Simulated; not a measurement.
# GaHO₂ (singlet): correlated methods under varied settings at a displaced geometry (v1), part 2 of 2

Gaussian basis; the settings change from run to run. Earlier steps stand in the parts before.

### 7 HF/cc-pVDZ

File in.yaml:

```yaml
crystal:
  periodic: [false, false, false]
  atoms:
    - {symbol: O, position_ang: [0.002328, -0.152908, 2.242188]}
    - {symbol: Ga, position_ang: [0.001525, -0.173851, 0.587598]}
    - {symbol: O, position_ang: [0.049463, -0.226132, -1.197988]}
    - {symbol: H, position_ang: [-0.053316, 0.552891, -1.631797]}
basis:
  gaussian: {orbitals: cc-pVDZ}
magnetization: {spin_polarized: true, initial_magnetization: 0}
hamiltonian: {xc: hf}
scf: {lower_state_search: full}
output: {orbitals: {seedname: orbitals}}
```

The run is started by

```
$ dft run in.yaml --threads 1 --pin off --events-out ev --progress --plain --max-ram 2393MiB
```

Log:

```text
Functional definition: HF
  name "HF"
  cite "Fock, Z. Phys. 61, 126 (1930) doi:10.1007/BF01340294"
  parent pbe
  exchange = exact_x
  correlation = 0
625 factors; integrals over basis functions are off by at most 1.2e-3 eV
mean field evaluation 1: about -56416.5332 eV, gradient 3.8e1 eV
mean field evaluation 2: about -56416.5491 eV, gradient 3.8e1 eV
mean field evaluation 4: about -56422.4372 eV, gradient 5.6e0 eV
mean field evaluation 8: about -56422.5640 eV, gradient 4.8e-4 eV
mean field evaluation 16: about -56422.2598 eV, gradient 2.0e0 eV
mean field evaluation 32: about -56420.9686 eV, gradient 8.8e0 eV
mean field evaluation 64: about -56419.1877 eV, gradient 1.7e0 eV
mean field -56422.56397246 eV, -2073.4909814005 hartree, gradient 1.2e-5 eV, S^2 0.000000; 1 other end points of the search recorded, 0 dependent functions left out
reference -56422.56397246 eV, -2073.4909814005 hartree; 24, 24 occupied and 36, 36 virtual orbitals, 625 factors
Total energy: -56422.56397246 eV, -2073.4909814005 hartree
```

Run time: 15 s. Hardware: 1 thread of Intel Xeon at 2.50GHz, shared host.

From the report: ⟨S²⟩ of the determinant 0.000 (pure singlet: 0.00).

### 8 NEVPT4(SD)(12,6)/STO-3G

in.yaml: that of step 7 with these lines changed.

```diff
@@ -8,6 +8,3 @@
 basis:
-  gaussian: {orbitals: cc-pVDZ}
-magnetization: {spin_polarized: true, initial_magnetization: 0}
-hamiltonian: {xc: hf}
-scf: {lower_state_search: full}
-output: {orbitals: {seedname: orbitals}}
+  gaussian: {orbitals: STO-3G}
+correlation: {method: fic_nevpt4_sd, electrons: outside_noble_gas, active_space: {window: {electrons: 12, orbitals: 6}}}
```

The command is unchanged.

Log:

```text
Functional definition: HF
  name "HF"
  cite "Fock, Z. Phys. 61, 126 (1930) doi:10.1007/BF01340294"
  parent pbe
  exchange = exact_x
  correlation = 0
336 factors; integrals over basis functions are off by at most 7.7e-5 eV
mean field evaluation 1: about -55749.9814 eV, gradient 4.8e1 eV
mean field evaluation 2: about -55750.0505 eV, gradient 4.8e1 eV
mean field evaluation 4: about -55758.9157 eV, gradient 8.5e0 eV
mean field evaluation 8: about -55759.1835 eV, gradient 1.4e-1 eV
mean field -55759.17889924 eV, -2049.1120296182 hartree, gradient 9.4e-7 eV, S^2 0.000000; 0 other end points of the search recorded, 0 dependent functions left out; unrestricted orbitals would lower it
reference -55759.17889924 eV, -2049.1120296182 hartree; 24, 24 occupied and 5, 5 virtual orbitals, 336 factors
state -55759.17889924 eV, -2049.1120296182 hartree
state -55759.17889924 eV, -2049.1120296182 hartree; corrected -55763.98251139 eV, -2049.2885591088 hartree
WARN: 6 active orbitals are nearly empty or full. The corrections depend on them more than the energy does, and are more stable in an active space without them
Total energy: -55763.98251139 eV, -2049.2885591088 hartree
```

Wall time 4.1 s (1 thread of Intel Xeon at 2.50GHz, shared host).

From the report: 1 determinant; active occupations 2.00, 2.00, 2.00, 2.00, 2.00, 2.00. The report marks this result as in doubt.

### 9 CCSD on RHF/cc-pVDZ

in.yaml: that of step 8 with these lines changed.

```diff
@@ -8,3 +8,5 @@
 basis:
-  gaussian: {orbitals: STO-3G}
-correlation: {method: fic_nevpt4_sd, electrons: outside_noble_gas, active_space: {window: {electrons: 12, orbitals: 6}}}
+  gaussian: {orbitals: cc-pVDZ}
+magnetization: {spin_polarized: false}
+correlation: {method: ccsd, electrons: outside_noble_gas, diis_vectors: 1}
+output: {forces: true}
```

Launched as before.

Log:

```text
Functional definition: HF
  name "HF"
  cite "Fock, Z. Phys. 61, 126 (1930) doi:10.1007/BF01340294"
  parent pbe
  exchange = exact_x
  correlation = 0
625 factors; integrals over basis functions are off by at most 1.2e-3 eV
mean field evaluation 1: about -56416.5332 eV, gradient 5.4e1 eV
mean field evaluation 2: about -56416.5491 eV, gradient 5.4e1 eV
mean field evaluation 4: about -56422.4372 eV, gradient 7.9e0 eV
mean field evaluation 8: about -56422.5636 eV, gradient 2.5e-1 eV
mean field evaluation 16: about -56422.5362 eV, gradient 1.9e0 eV
mean field -56422.56397246 eV, -2073.4909814006 hartree, gradient 8.8e-7 eV, S^2 0.000000; 0 other end points of the search recorded, 0 dependent functions left out
16 core orbitals not correlated, not the lowest: weight in the atoms' cores, before any rotation towards them, 0.607 or more for the frozen orbitals, at most 0.200 for the correlated occupied ones
reference -56422.56397246 eV, -2073.4909814006 hartree; 8, 8 occupied and 36, 36 virtual orbitals, 625 factors
second order -12.44335684 eV of doubles, -0.00000000 eV of singles
cycle   1  -11.67707248 eV  change    7.7e-1 eV  update   1.7e-1
cycle   2  -12.18013951 eV  change   -5.0e-1 eV  update   8.6e-2
cycle   3  -12.27228888 eV  change   -9.2e-2 eV  update   3.6e-2
cycle   4  -12.31806601 eV  change   -4.6e-2 eV  update   1.8e-2
cycle   5  -12.34195964 eV  change   -2.4e-2 eV  update   6.5e-3
cycle   6  -12.33566462 eV  change    6.3e-3 eV  update   2.9e-3
cycle   7  -12.33668745 eV  change   -1.0e-3 eV  update   1.5e-3
cycle   8  -12.33771829 eV  change   -1.0e-3 eV  update   8.6e-4
cycle   9  -12.33770255 eV  change    1.6e-5 eV  update   5.1e-4
cycle  10  -12.33813447 eV  change   -4.3e-4 eV  update   3.2e-4
cycle  11  -12.33802645 eV  change    1.1e-4 eV  update   1.9e-4
cycle  12  -12.33818254 eV  change   -1.6e-4 eV  update   1.2e-4
cycle  13  -12.33805532 eV  change    1.3e-4 eV  update   7.7e-5
cycle  14  -12.33817729 eV  change   -1.2e-4 eV  update   5.3e-5
cycle  15  -12.33815204 eV  change    2.5e-5 eV  update   3.3e-5
cycle  16  -12.33817639 eV  change   -2.4e-5 eV  update   2.1e-5
cycle  17  -12.33815022 eV  change    2.6e-5 eV  update   1.4e-5
cycle  18  -12.33817252 eV  change   -2.2e-5 eV  update   9.9e-6
cycle  19  -12.33816788 eV  change    4.6e-6 eV  update   6.3e-6
cycle  20  -12.33817231 eV  change   -4.4e-6 eV  update   4.2e-6
the calculation of the forces begins
Total energy: -56434.90214478 eV, -2073.9444008700 hartree
Atom 0 at     0.002328    -0.152908     2.242188 Å, force    -0.025763    -0.018968     0.953081 eV/Å
Atom 1 at     0.001525    -0.173851     0.587598 Å, force     0.051738     0.079378    -1.258251 eV/Å
Atom 2 at     0.049463    -0.226132    -1.197988 Å, force     0.510392    -4.089568     2.455824 eV/Å
Atom 3 at    -0.053316     0.552891    -1.631797 Å, force    -0.536367     4.029159    -2.150653 eV/Å
Dipole moment:    -0.044691     0.257884    -0.779785 e Å
```

Run time: 11 s. Hardware: 1 thread of Intel Xeon at 2.50GHz, shared host.

From the report: correlation -12.3382 eV; T1 0.030; largest double amplitude 0.06.

### 10 NEVPT2(12,7)/6-31G

in.yaml: that of step 9 with these lines changed.

```diff
@@ -8,5 +8,5 @@
 basis:
-  gaussian: {orbitals: cc-pVDZ}
-magnetization: {spin_polarized: false}
-correlation: {method: ccsd, electrons: outside_noble_gas, diis_vectors: 1}
+  gaussian: {orbitals: 6-31G}
+correlation: {method: sc_nevpt2, electrons: outside_noble_gas, active_space: {window: {electrons: 12, orbitals: 7}, states: [{multiplicity: 1, weights: [0.5, 1, 1, 0.5]}], root: 3}}
+accuracy: high
 output: {forces: true}
```

Launched as before.

Log:

```text
Functional definition: HF
  name "HF"
  cite "Fock, Z. Phys. 61, 126 (1930) doi:10.1007/BF01340294"
  parent pbe
  exchange = exact_x
  correlation = 0
849 factors; integrals over basis functions are off by at most 4.3e-9 eV
mean field evaluation 1: about -56406.5303 eV, gradient 5.5e1 eV
mean field evaluation 2: about -56406.5785 eV, gradient 5.5e1 eV
mean field evaluation 4: about -56412.8404 eV, gradient 9.1e0 eV
mean field evaluation 8: about -56413.0193 eV, gradient 3.8e-1 eV
mean field evaluation 16: about -56413.0207 eV, gradient 1.7e-8 eV
mean field -56413.02066347 eV, -2073.1402712636 hartree, gradient 1.9e-8 eV, S^2 0.000000; 0 other end points of the search recorded, 0 dependent functions left out
reference -56413.02066347 eV, -2073.1402712636 hartree; 24, 24 occupied and 25, 25 virtual orbitals, 849 factors
state -56413.01433700 eV, -2073.1400387702 hartree
state -56410.79016039 eV, -2073.0583017875 hartree
state -56410.72723547 eV, -2073.0559893394 hartree
state -56406.01558062 eV, -2072.8828392171 hartree
state -56413.01433700 eV, -2073.1400387702 hartree; corrected -56420.37338163 eV, -2073.4104786723 hartree
state -56410.79016039 eV, -2073.0583017875 hartree; corrected -56416.99658361 eV, -2073.2863836340 hartree
state -56410.72723547 eV, -2073.0559893394 hartree; corrected -56416.92294141 eV, -2073.2836773329 hartree
state -56406.01558062 eV, -2072.8828392171 hartree; corrected -56413.65081211 eV, -2073.1634287992 hartree
state -56413.02695807 eV, -2073.1405025860 hartree
state -56410.80540028 eV, -2073.0588618432 hartree
state -56410.74237857 eV, -2073.0565458378 hartree
state -56405.80194852 eV, -2072.8749883822 hartree
state -56413.02695807 eV, -2073.1405025860 hartree; corrected -56420.38314666 eV, -2073.4108375303 hartree
state -56410.80540028 eV, -2073.0588618432 hartree; corrected -56417.00294724 eV, -2073.2866174931 hartree
state -56410.74237857 eV, -2073.0565458378 hartree; corrected -56416.92447289 eV, -2073.2837336137 hartree
state -56405.80194852 eV, -2072.8749883822 hartree; corrected -56415.67200943 eV, -2073.2377064306 hartree
state -56413.02695807 eV, -2073.1405025860 hartree; corrected -56420.38314666 eV, -2073.4108375303 hartree
state -56410.80540028 eV, -2073.0588618432 hartree; corrected -56417.00294724 eV, -2073.2866174931 hartree
state -56410.74237857 eV, -2073.0565458378 hartree; corrected -56416.92447289 eV, -2073.2837336137 hartree
state -56405.80194852 eV, -2072.8749883822 hartree; corrected -56415.67200943 eV, -2073.2377064306 hartree
the calculation of the forces begins
WARN: the results are in doubt because another end's mean lies 0.023 eV lower, and its corrected mean 0.341 eV higher
Total energy: -56415.67200943 eV, -2073.2377064306 hartree
Atom 0 at     0.002328    -0.152908     2.242188 Å, force     0.140404    -0.615360     3.714397 eV/Å
Atom 1 at     0.001525    -0.173851     0.587598 Å, force    -0.321691     1.317689    -2.304455 eV/Å
Atom 2 at     0.049463    -0.226132    -1.197988 Å, force     0.862561    -5.596513     1.209254 eV/Å
Atom 3 at    -0.053316     0.552891    -1.631797 Å, force    -0.681275     4.894184    -2.619195 eV/Å
Dipole moment:    -0.004902     0.026944    -0.023544 e Å
In doubt: another end's mean lies 0.023 eV lower, and its corrected mean 0.341 eV higher
```

Wall time 60 s (1 thread of Intel Xeon at 2.50GHz, shared host).

From the report: 49 determinants; active occupations (of the averaged states) 2.00, 2.00, 2.00, 1.83, 1.67, 1.67, 0.84. The program marks this result as in doubt; its last lines say why.

### 11 All runs side by side

 † marks a result that the program doubts.

| level | correlated | functions | energy (eV) | time |
| --- | --- | --- | --- | --- |
| MP2 on UHF/cc-pVDZ | valence | 60 | -56435.4934 | 19 s |
| BCCD on RHF/cc-pVDZ | valence | 60 | -56435.3077 | 7.5 s |
| MP2 on RHF/cc-pVDZ | outside noble gas | 60 | -56435.0050 | 2.7 s |
| CCSD(T)/def2-SVP (on PBE0 orbitals) | outside noble gas | 65 | -56425.7457 | 17 s |
| NEVPT2(8,7)/STO-3G (excited root 1 of an average) | all | 29 | -55760.5432 | 21 s |
| HF/cc-pVDZ |  | 60 | -56422.5640 | 15 s |
| NEVPT4(SD)(12,6)/STO-3G † | outside noble gas | 29 | -55763.9825 | 4.1 s |
| CCSD on RHF/cc-pVDZ | outside noble gas | 60 | -56434.9021 | 11 s |
| NEVPT2(12,7)/6-31G (excited root 3 of an average) † | outside noble gas | 49 | -56415.6720 | 60 s |

### 12 What came out

What follows sums up all 2 parts.

| quantity | value |
| --- | --- |
| runs | 9 |
| quickest | MP2 on RHF/cc-pVDZ, 2.7 s |
| slowest | NEVPT2(12,7)/6-31G (excited root 3 of an average) †, 60 s |

**Reading.** Total energies in different bases, with other cores or another treatment of relativity can't be set against each other. NEVPT2(12,7)/6-31G (excited root 3 of an average) † took 22 times as long as MP2 on RHF/cc-pVDZ; the jobs differ in more than the method.
